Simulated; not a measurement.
# Al2Ru: how settings move the results

This session on Al2Ru sets out to sweep the occupation rule and width.

Computed with an electronic-structure code (DFT r2SCAN, scalar-relativistic, plane waves, PAW, unless a step's input says otherwise).

1 further run of the same task is left out (set aside as unsound or not needed). Runs told in other sessions of the task aren't counted.

**1. The system as given**

Symmetry: I4/mmm, No. 139, tetragonal system. The conventional cell has a = 3.121 Å, b = 3.121 Å, c = 8.444 Å, α = 90.00°, β = 90.00°, γ = 90.00°. Al (site symmetry 4mm) is surrounded by 5 Ru at 2.58 to 2.88 Å and 5 Al at 2.69 Å. Ru (site symmetry 4/mmm) is surrounded by 10 Al at 2.58 to 2.88 Å.

As a file:

```cif
data_structure
_symmetry_space_group_name_H-M 'P 1'
_symmetry_Int_Tables_number 1
_cell_length_a 4.7638
_cell_length_b 4.7638
_cell_length_c 4.7638
_cell_angle_alpha 141.758
_cell_angle_beta 141.758
_cell_angle_gamma 55.193
_cell_volume 41.12
loop_
_atom_site_label
_atom_site_type_symbol
_atom_site_fract_x
_atom_site_fract_y
_atom_site_fract_z
_atom_site_occupancy
Al1 Al 0.65920 0.65920 0.00000 1
Al2 Al 0.34080 0.34080 0.00000 1
Ru1 Ru 0.00000 0.00000 0.00000 1
```

The structure comes from the Materials Project (structure only); it is used as listed.

**2. The base run, which the others are set against**

input.yaml

```yaml
crystal:
  lattice:
    - [-1.56042162, 1.56042162, 4.22180559]
    - [1.56042162, -1.56042162, 4.22180559]
    - [1.56042162, 1.56042162, -4.22180559]
  atoms:
    - { symbol: Al, position: [0.65920219, 0.65920219, 0.0] }
    - { symbol: Al, position: [0.34079781, 0.34079781, 0.0] }
    - { symbol: Ru, position: [0.0, 0.0, 0.0] }
basis:
  ecutwfc: 500
kpoints:
  mp_grid: { grid: [18, 18, 18] }
hamiltonian:
  xc: r2scan
scf:
  occupations: { method: gaussian, width: 0.1 }
output:
  forces: true
  stress: true
  eigenvalues: true
  populations: true
```

It was run beforehand and gave: -2324.5912 eV/atom at zero smearing, pressure 0.12 GPa, largest force 0.018 eV/Å, no gap on the mesh, in 6 SCF cycles and 14 s.

**3. Occupation rule and width: Gaussian 0.02 eV**

input.yaml, as its differences from that of step 2:

```diff
@@ -16,3 +16,3 @@
 scf:
-  occupations: { method: gaussian, width: 0.1 }
+  occupations: { method: gaussian, width: 0.02 }
 output:
@@ -21,2 +21 @@
   eigenvalues: true
-  populations: true
```

On the command line:

```sh
> dft run input.yaml --threads 1 --pin off --max-ram 2560MiB --backend cpu --events-out ev --progress --plain --runs-dir out
```

The program printed, shortened:

```text
Warning: RAYON_NUM_THREADS=1 ignored (pool sized by the plan → 1); use --threads N
[...]
Pseudopotentials: kind: paw
Pseudopotential: Al, paw, valence charge 3, recommended cutoff 500 eV (meta_gga), Al.paw
Pseudopotential: Ru, paw, valence charge 16, recommended cutoff 500 eV (meta_gga), Ru.paw
Functional definition: r2SCAN
[...]
Crystal: 3 atoms, lattice volume = 41.119 Å³
Basis set: ecut = 500 eV, 1047 PW (Γ), FFT grids on a1+a3, a2+a3, a3, exchange–correlation on 96×96×144 points (64 copies of the dense FFT grid, shifted against one another)
Bands: 15, of which v1, the nominal top of the filled ones, is band 11 counted from 1 (10 counted from 0)
Symmetry: 16 space group operations
Space group: I4/mmm (ITA 139), of the structure as read, at distance tolerance 3.5e-5 Å
k-points: 480 of 5832
[...]
SCF iter   1: F=—  HF=-6973.751705 eV  |F-HF|=—  |Δ(HF+E_count)|=         —  Δρ=8.71e-3  dr2=1.73e-2  dr2_τ=3.64e-2  ethr=1.77e-3  ⟨swp⟩=6.1  Hψ=41829  notcnv=0
[...]
SCF iter   7: F=-6973.773676 eV  HF=-6973.773676 eV  |F-HF|=3.69e-10  |Δ(HF+E_count)|=   7.16e-8  Δρ=2.84e-6  dr2=2.75e-9  dr2_τ=8.50e-10  ethr=2.96e-10  ⟨swp⟩=3.0  Hψ=27904  notcnv=0
[...]
SCF converged after 7 iterations
Free energy (F): -6973.773676 eV
[...]
E sigma→0 (E₀):  -6973.773670 eV
Entropy (-TS):   -0.000012 eV (-0.004 meV/atom)
Fermi energy:    14.158107 eV
[...]
--- Forces (eV/Å), atoms counted from 1 ---
  atom   1  Al    -0.00000000    -0.00000000    -0.01620449
  atom   2  Al    -0.00000000     0.00000000     0.01620449
  atom   3  Ru     0.00000000     0.00000000    -0.00000000
[...]
--- Stress (GPa, compression-positive) ---
        0.151323       0.000000      -0.000000
        0.000000       0.151323      -0.000000
        0.000000       0.000000       0.057378
  P = ⅓ Tr σ = 0.1200 GPa (1.200 kbar)
--- Band table (eV; the first three rows and the last of 480) ---
  k-point 0: bands = ["-60.7343", "-29.9715", "-29.9715", "-29.8968", "2.5261", "8.3340", "10.1551", "11.9068", "11.9068", "12.0113", "12.9417", "16.6255", "18.8349", "20.5525", "20.5525"]
[...]
```

It took 13 s on 1 thread of AMD EPYC 9R45 (Zen 5), shared host; peak memory 0.71 GiB.

Result: -2324.5912 eV/atom at zero smearing, pressure 0.12 GPa, largest force 0.016 eV/Å and no gap on the mesh.

**4. Occupation rule and width: Gaussian 0.05 eV**

input.yaml, as its differences from that of step 3:

```diff
@@ -16,3 +16,3 @@
 scf:
-  occupations: { method: gaussian, width: 0.02 }
+  occupations: { method: gaussian, width: 0.05 }
 output:
```

On the command line:

```sh
> dft run input.yaml --threads 1 --pin off --max-ram 2560MiB --backend cpu --events-out ev --progress --plain --runs-dir out
```

The program printed, shortened:

```text
Warning: RAYON_NUM_THREADS=1 ignored (pool sized by the plan → 1); use --threads N
[...]
[... 4 set-up lines as earlier in the session ...]
[...]
Crystal: 3 atoms, lattice volume = 41.119 Å³
Basis set: ecut = 500 eV, 1047 PW (Γ), FFT grids on a1+a3, a2+a3, a3, exchange–correlation on 96×96×144 points (64 copies of the dense FFT grid, shifted against one another)
Bands: 15, of which v1, the nominal top of the filled ones, is band 11 counted from 1 (10 counted from 0)
[... 2 set-up lines as earlier in the session ...]
k-points: 480 of 5832
[...]
SCF iter   1: F=—  HF=-6973.751713 eV  |F-HF|=—  |Δ(HF+E_count)|=         —  Δρ=8.70e-3  dr2=1.73e-2  dr2_τ=3.64e-2  ethr=1.77e-3  ⟨swp⟩=5.5  Hψ=40389  notcnv=0
[...]
SCF iter   7: F=-6973.773709 eV  HF=-6973.773709 eV  |F-HF|=1.24e-9  |Δ(HF+E_count)|=   8.32e-8  Δρ=4.18e-6  dr2=4.79e-9  dr2_τ=6.00e-10  ethr=4.55e-10  ⟨swp⟩=4.2  Hψ=26296  notcnv=0
[...]
SCF converged after 7 iterations
Free energy (F): -6973.773709 eV
[...]
E sigma→0 (E₀):  -6973.773669 eV
Entropy (-TS):   -0.000080 eV (-0.027 meV/atom)
Fermi energy:    14.141568 eV
[...]
--- Forces (eV/Å), atoms counted from 1 ---
  atom   1  Al    -0.00000000    -0.00000000    -0.01618528
  atom   2  Al     0.00000000     0.00000000     0.01618528
  atom   3  Ru     0.00000000     0.00000000     0.00000000
[...]
--- Stress (GPa, compression-positive) ---
        0.151339       0.000000       0.000000
        0.000000       0.151339       0.000000
        0.000000       0.000000       0.057759
  P = ⅓ Tr σ = 0.1201 GPa (1.201 kbar)
--- Band table (eV; the first three rows and the last of 480) ---
  k-point 0: bands = ["-60.7343", "-29.9715", "-29.9715", "-29.8968", "2.5261", "8.3340", "10.1552", "11.9068", "11.9068", "12.0113", "12.9418", "16.6255", "18.8348", "20.5526", "20.5526"]
[...]
```

Wall time 11 s (1 thread of AMD EPYC 9R45 (Zen 5), shared host); peak memory 0.72 GiB.

Result: -2324.5912 eV/atom at zero smearing, pressure 0.12 GPa, largest force 0.016 eV/Å and no gap on the mesh.

**5. Occupation rule and width: Fermi–Dirac 0.02 eV**

input.yaml, as its differences from that of step 4:

```diff
@@ -16,3 +16,3 @@
 scf:
-  occupations: { method: gaussian, width: 0.05 }
+  occupations: { method: fermi_dirac, width: 0.02 }
 output:
```

On the command line:

```sh
> dft run input.yaml --threads 1 --pin off --max-ram 2560MiB --backend cpu --events-out ev --progress --plain --runs-dir out
```

The program printed, shortened:

```text
Warning: RAYON_NUM_THREADS=1 ignored (pool sized by the plan → 1); use --threads N
[...]
[... 4 set-up lines as earlier in the session ...]
[...]
Crystal: 3 atoms, lattice volume = 41.119 Å³
Basis set: ecut = 500 eV, 1047 PW (Γ), FFT grids on a1+a3, a2+a3, a3, exchange–correlation on 96×96×144 points (64 copies of the dense FFT grid, shifted against one another)
Bands: 15, of which v1, the nominal top of the filled ones, is band 11 counted from 1 (10 counted from 0)
[... 2 set-up lines as earlier in the session ...]
k-points: 480 of 5832
[...]
SCF iter   1: F=—  HF=-6973.751744 eV  |F-HF|=—  |Δ(HF+E_count)|=         —  Δρ=8.70e-3  dr2=1.73e-2  dr2_τ=3.64e-2  ethr=1.77e-3  ⟨swp⟩=6.1  Hψ=41829  notcnv=0
[...]
SCF iter   7: F=-6973.773715 eV  HF=-6973.773715 eV  |F-HF|=1.36e-9  |Δ(HF+E_count)|=   8.37e-8  Δρ=4.25e-6  dr2=4.93e-9  dr2_τ=5.91e-10  ethr=4.55e-10  ⟨swp⟩=4.0  Hψ=24962  notcnv=0
[...]
SCF converged after 7 iterations
Free energy (F): -6973.773715 eV
[...]
E sigma→0 (E₀):  -6973.773667 eV
Entropy (-TS):   -0.000097 eV (-0.032 meV/atom)
Fermi energy:    14.140757 eV
[...]
--- Forces (eV/Å), atoms counted from 1 ---
  atom   1  Al    -0.00000000    -0.00000000    -0.01627027
  atom   2  Al    -0.00000000    -0.00000000     0.01627027
  atom   3  Ru     0.00000000    -0.00000000    -0.00000000
[...]
--- Stress (GPa, compression-positive) ---
        0.151774      -0.000000       0.000000
       -0.000000       0.151774       0.000000
        0.000000      -0.000000       0.057155
  P = ⅓ Tr σ = 0.1202 GPa (1.202 kbar)
--- Band table (eV; the first three rows and the last of 480) ---
  k-point 0: bands = ["-60.7342", "-29.9714", "-29.9714", "-29.8967", "2.5261", "8.3340", "10.1552", "11.9068", "11.9068", "12.0113", "12.9418", "16.6255", "18.8348", "20.5526", "20.5526"]
[...]
```

Run time: 11 s. Hardware: 1 thread of AMD EPYC 9R45 (Zen 5), shared host; peak memory 0.72 GiB.

Result: -2324.5912 eV/atom at zero smearing, pressure 0.12 GPa, largest force 0.016 eV/Å and no gap on the mesh.

**6. Occupation rule and width set to Fermi–Dirac 0.5 eV**

input.yaml, as its differences from that of step 5:

```diff
@@ -16,3 +16,3 @@
 scf:
-  occupations: { method: fermi_dirac, width: 0.02 }
+  occupations: { method: fermi_dirac, width: 0.5 }
 output:
```

On the command line:

```sh
> dft run input.yaml --threads 1 --pin off --max-ram 2560MiB --backend cpu --events-out ev --progress --plain --runs-dir out
```

The program printed, shortened:

```text
[...]
SCF converged after 7 iterations
Free energy (F): -6974.081044 eV
[...]
E sigma→0 (E₀):  -6973.674030 eV
Entropy (-TS):   -0.814028 eV (-271.343 meV/atom)
Fermi energy:    14.067110 eV
[...]
--- Forces (eV/Å), atoms counted from 1 ---
  atom   1  Al     0.00000000     0.00000000    -0.09401655
  atom   2  Al     0.00000000    -0.00000000     0.09401655
  atom   3  Ru     0.00000000    -0.00000000    -0.00000000
[...]
--- Stress (GPa, compression-positive) ---
        3.266357       0.000000      -0.000000
        0.000000       3.266357       0.000000
        0.000000      -0.000000       0.644954
  P = ⅓ Tr σ = 2.3926 GPa (23.926 kbar)
--- Band table (eV; the first three rows and the last of 480) ---
  k-point 0: bands = ["-60.5706", "-29.8022", "-29.7942", "-29.7942", "2.5128", "8.3638", "10.2566", "11.9811", "11.9811", "12.0029", "13.1059", "16.6561", "18.8007", "20.5836", "20.5836", "20.6879", "20.6879"]
[...]
```

Wall time 12 s (1 thread of AMD EPYC 9R45 (Zen 5), shared host); peak memory 0.74 GiB.

Read-out: -2324.5580 eV/atom at zero smearing, pressure 2.39 GPa, largest force 0.094 eV/Å and no gap on the mesh.

**7. Occupation rule and width set to Methfessel–Paxton 0.02 eV**

input.yaml, as its differences from that of step 6:

```diff
@@ -16,3 +16,3 @@
 scf:
-  occupations: { method: fermi_dirac, width: 0.5 }
+  occupations: { method: methfessel_paxton, width: 0.02 }
 output:
```

On the command line:

```sh
> dft run input.yaml --threads 1 --pin off --max-ram 2560MiB --backend cpu --events-out ev --progress --plain --runs-dir out
```

The program printed, shortened:

```text
Warning: RAYON_NUM_THREADS=1 ignored (pool sized by the plan → 1); use --threads N
[...]
[... 4 set-up lines as earlier in the session ...]
[...]
Crystal: 3 atoms, lattice volume = 41.119 Å³
Basis set: ecut = 500 eV, 1047 PW (Γ), FFT grids on a1+a3, a2+a3, a3, exchange–correlation on 96×96×144 points (64 copies of the dense FFT grid, shifted against one another)
Bands: 15, of which v1, the nominal top of the filled ones, is band 11 counted from 1 (10 counted from 0)
[... 2 set-up lines as earlier in the session ...]
k-points: 480 of 5832
[...]
Free energy (F): -6973.773669 eV
[...]
E sigma→0 (E₀):  -6973.773670 eV
Entropy (-TS):   0.000003 eV (0.001 meV/atom)
Fermi energy:    14.161942 eV
Step filling:    the computed levels leave a gap of 0.0312 eV = 1.6 smearing widths at the electron count; against every level under it full and every level over it empty, smearing changes F+E_penalty+E_count by +2.67e-3 meV and its σ→0 estimate by +1.81e-3 meV
[...]
--- Forces (eV/Å), atoms counted from 1 ---
  atom   1  Al     0.00000000    -0.00000000    -0.01629846
  atom   2  Al     0.00000000    -0.00000000     0.01629846
  atom   3  Ru     0.00000000    -0.00000000    -0.00000000
[...]
--- Stress (GPa, compression-positive) ---
        0.151630      -0.000000       0.000000
       -0.000000       0.151630       0.000000
       -0.000000      -0.000000       0.056643
  P = ⅓ Tr σ = 0.1200 GPa (1.200 kbar)
--- Band table (eV; the first three rows and the last of 480) ---
  k-point 0: bands = ["-60.7342", "-29.9715", "-29.9715", "-29.8967", "2.5261", "8.3340", "10.1552", "11.9068", "11.9068", "12.0113", "12.9418", "16.6255", "18.8349", "20.5525", "20.5525"]
[...]
```

It took 12 s on 1 thread of AMD EPYC 9R45 (Zen 5), shared host; peak memory 0.7 GiB.

Read-out: -2324.5912 eV/atom at zero smearing, pressure 0.12 GPa, largest force 0.016 eV/Å and no gap on the mesh.

**8. Occupation rule and width: Methfessel–Paxton 0.3 eV**

input.yaml, as its differences from that of step 7:

```diff
@@ -16,3 +16,3 @@
 scf:
-  occupations: { method: methfessel_paxton, width: 0.02 }
+  occupations: { method: methfessel_paxton, width: 0.3 }
 output:
```

On the command line:

```sh
> dft run input.yaml --threads 1 --pin off --max-ram 2560MiB --backend cpu --events-out ev --progress --plain --runs-dir out
```

The program printed, shortened:

```text
[...]
SCF converged after 7 iterations
Stability not checked: this state was not tested for a lower state beside it, because cold or Methfessel-Paxton smearing, or corrected tetrahedra, fill the levels in a way that the test cannot read (fill_not_monotonic; see scf.lower_state_search)
Free energy (F): -6973.770569 eV
[...]
E sigma→0 (E₀):  -6973.772714 eV
Entropy (-TS):   0.008581 eV (2.860 meV/atom)
Fermi energy:    14.134462 eV
Step filling:    the computed levels leave a gap of 0.0312 eV = 0.1 smearing widths at the electron count; against every level under it full and every level over it empty, smearing changes F+E_penalty+E_count by +3.105 meV and its σ→0 estimate by +0.960 meV
[...]
--- Forces (eV/Å), atoms counted from 1 ---
  atom   1  Al    -0.00000000     0.00000000    -0.01197356
  atom   2  Al    -0.00000000     0.00000000     0.01197356
  atom   3  Ru     0.00000000     0.00000000     0.00000000
[...]
--- Stress (GPa, compression-positive) ---
        0.096443      -0.000000       0.000000
       -0.000000       0.096443       0.000000
       -0.000000      -0.000000       0.047664
  P = ⅓ Tr σ = 0.0802 GPa (0.802 kbar)
--- Band table (eV; the first three rows and the last of 480) ---
  k-point 0: bands = ["-60.7372", "-29.9739", "-29.9739", "-29.9001", "2.5263", "8.3331", "10.1536", "11.9049", "11.9049", "12.0113", "12.9400", "16.6241", "18.8355", "20.5520", "20.5520"]
[...]
```

It took 11 s on 1 thread of AMD EPYC 9R45 (Zen 5), shared host; peak memory 0.71 GiB.

Read-out: -2324.5909 eV/atom at zero smearing, pressure 0.08 GPa, largest force 0.012 eV/Å and no gap on the mesh.

**9. Occupation rule and width set to Methfessel–Paxton 0.5 eV**

input.yaml, as its differences from that of step 8:

```diff
@@ -16,3 +16,3 @@
 scf:
-  occupations: { method: methfessel_paxton, width: 0.3 }
+  occupations: { method: methfessel_paxton, width: 0.5 }
 output:
```

On the command line:

```sh
> dft run input.yaml --threads 1 --pin off --max-ram 2560MiB --backend cpu --events-out ev --progress --plain --runs-dir out
```

The program printed, shortened:

```text
Warning: RAYON_NUM_THREADS=1 ignored (pool sized by the plan → 1); use --threads N
[...]
[... 4 set-up lines as earlier in the session ...]
[...]
Crystal: 3 atoms, lattice volume = 41.119 Å³
Basis set: ecut = 500 eV, 1047 PW (Γ), FFT grids on a1+a3, a2+a3, a3, exchange–correlation on 96×96×144 points (64 copies of the dense FFT grid, shifted against one another)
Bands: 15, of which v1, the nominal top of the filled ones, is band 11 counted from 1 (10 counted from 0)
[... 2 set-up lines as earlier in the session ...]
k-points: 480 of 5832
[...]
Free energy (F): -6973.762009 eV
[...]
E sigma→0 (E₀):  -6973.768915 eV
Entropy (-TS):   0.027624 eV (9.208 meV/atom)
Fermi energy:    14.068412 eV
Step filling:    the computed levels leave a gap of 0.0312 eV = 0.1 smearing widths at the electron count; against every level under it full and every level over it empty, smearing changes F+E_penalty+E_count by +11.666 meV and its σ→0 estimate by +4.760 meV
[...]
--- Forces (eV/Å), atoms counted from 1 ---
  atom   1  Al     0.00000000    -0.00000000    -0.01736011
  atom   2  Al     0.00000000     0.00000000     0.01736011
  atom   3  Ru     0.00000000     0.00000000     0.00000000
[...]
--- Stress (GPa, compression-positive) ---
        0.061830       0.000000       0.000000
        0.000000       0.061830       0.000000
       -0.000000      -0.000000      -0.019838
  P = ⅓ Tr σ = 0.0346 GPa (0.346 kbar)
--- Band table (eV; the first three rows and the last of 480) ---
  k-point 0: bands = ["-60.7336", "-29.9697", "-29.9697", "-29.8985", "2.5259", "8.3339", "10.1565", "11.9064", "11.9064", "12.0111", "12.9441", "16.6247", "18.8345", "20.5530", "20.5530"]
[...]
```

Wall time 11 s (1 thread of AMD EPYC 9R45 (Zen 5), shared host); peak memory 0.71 GiB.

Result: -2324.5896 eV/atom at zero smearing, pressure 0.03 GPa, largest force 0.017 eV/Å and no gap on the mesh.

**10. Occupation rule and width: cold 0.01 eV**

input.yaml, as its differences from that of step 9:

```diff
@@ -16,3 +16,3 @@
 scf:
-  occupations: { method: methfessel_paxton, width: 0.5 }
+  occupations: { method: cold, width: 0.01 }
 output:
```

On the command line:

```sh
> dft run input.yaml --threads 1 --pin off --max-ram 2560MiB --backend cpu --events-out ev --progress --plain --runs-dir out
```

The program printed, shortened:

```text
[...]
SCF converged after 7 iterations
Stability not checked: this state was not tested for a lower state beside it, because cold or Methfessel-Paxton smearing, or corrected tetrahedra, fill the levels in a way that the test cannot read (fill_not_monotonic; see scf.lower_state_search)
Free energy (F): -6973.773671 eV
[...]
E sigma→0 (E₀):  -6973.773671 eV
Entropy (-TS):   0.000001 eV (0.000 meV/atom)
Fermi energy:    14.154940 eV
Step filling:    the computed levels leave a gap of 0.0312 eV = 3.1 smearing widths at the electron count; against every level under it full and every level over it empty, smearing changes F+E_penalty+E_count by +1.12e-3 meV and its σ→0 estimate by +7.48e-4 meV
[...]
--- Forces (eV/Å), atoms counted from 1 ---
  atom   1  Al    -0.00000000    -0.00000000    -0.01621077
  atom   2  Al    -0.00000000    -0.00000000     0.01621077
  atom   3  Ru     0.00000000     0.00000000    -0.00000000
[...]
--- Stress (GPa, compression-positive) ---
        0.151573       0.000000       0.000000
        0.000000       0.151573       0.000000
       -0.000000      -0.000000       0.056724
  P = ⅓ Tr σ = 0.1200 GPa (1.200 kbar)
--- Band table (eV; the first three rows and the last of 480) ---
  k-point 0: bands = ["-60.7342", "-29.9715", "-29.9715", "-29.8968", "2.5261", "8.3340", "10.1552", "11.9068", "11.9068", "12.0113", "12.9418", "16.6255", "18.8348", "20.5526", "20.5526"]
[...]
```

Wall time 11 s (1 thread of AMD EPYC 9R45 (Zen 5), shared host); peak memory 0.71 GiB.

Result: -2324.5912 eV/atom at zero smearing, pressure 0.12 GPa, largest force 0.016 eV/Å and no gap on the mesh.

**11. Occupation rule and width set to cold 0.02 eV**

input.yaml, as its differences from that of step 10:

```diff
@@ -16,3 +16,3 @@
 scf:
-  occupations: { method: cold, width: 0.01 }
+  occupations: { method: cold, width: 0.02 }
 output:
```

On the command line:

```sh
> dft run input.yaml --threads 1 --pin off --max-ram 2560MiB --backend cpu --events-out ev --progress --plain --runs-dir out
```

The program printed, shortened:

```text
[...]
SCF converged after 7 iterations
Stability not checked: this state was not tested for a lower state beside it, because cold or Methfessel-Paxton smearing, or corrected tetrahedra, fill the levels in a way that the test cannot read (fill_not_monotonic; see scf.lower_state_search)
Free energy (F): -6973.773671 eV
[...]
E sigma→0 (E₀):  -6973.773670 eV
Entropy (-TS):   -0.000003 eV (-0.001 meV/atom)
Fermi energy:    14.159922 eV
Step filling:    the computed levels leave a gap of 0.0312 eV = 1.6 smearing widths at the electron count; against every level under it full and every level over it empty, smearing changes F+E_penalty+E_count by +1.23e-3 meV and its σ→0 estimate by +2.27e-3 meV
[...]
--- Forces (eV/Å), atoms counted from 1 ---
  atom   1  Al    -0.00000000     0.00000000    -0.01622232
  atom   2  Al     0.00000000    -0.00000000     0.01622232
  atom   3  Ru     0.00000000     0.00000000     0.00000000
[...]
--- Stress (GPa, compression-positive) ---
        0.151363      -0.000000       0.000000
       -0.000000       0.151363       0.000000
       -0.000000      -0.000000       0.057236
  P = ⅓ Tr σ = 0.1200 GPa (1.200 kbar)
--- Band table (eV; the first three rows and the last of 480) ---
  k-point 0: bands = ["-60.7343", "-29.9715", "-29.9715", "-29.8968", "2.5261", "8.3340", "10.1551", "11.9068", "11.9068", "12.0113", "12.9417", "16.6255", "18.8349", "20.5525", "20.5525"]
[...]
```

It took 12 s on 1 thread of AMD EPYC 9R45 (Zen 5), shared host; peak memory 0.68 GiB.

Result: -2324.5912 eV/atom at zero smearing, pressure 0.12 GPa, largest force 0.016 eV/Å and no gap on the mesh.

(Continued in part 2 of 2.)
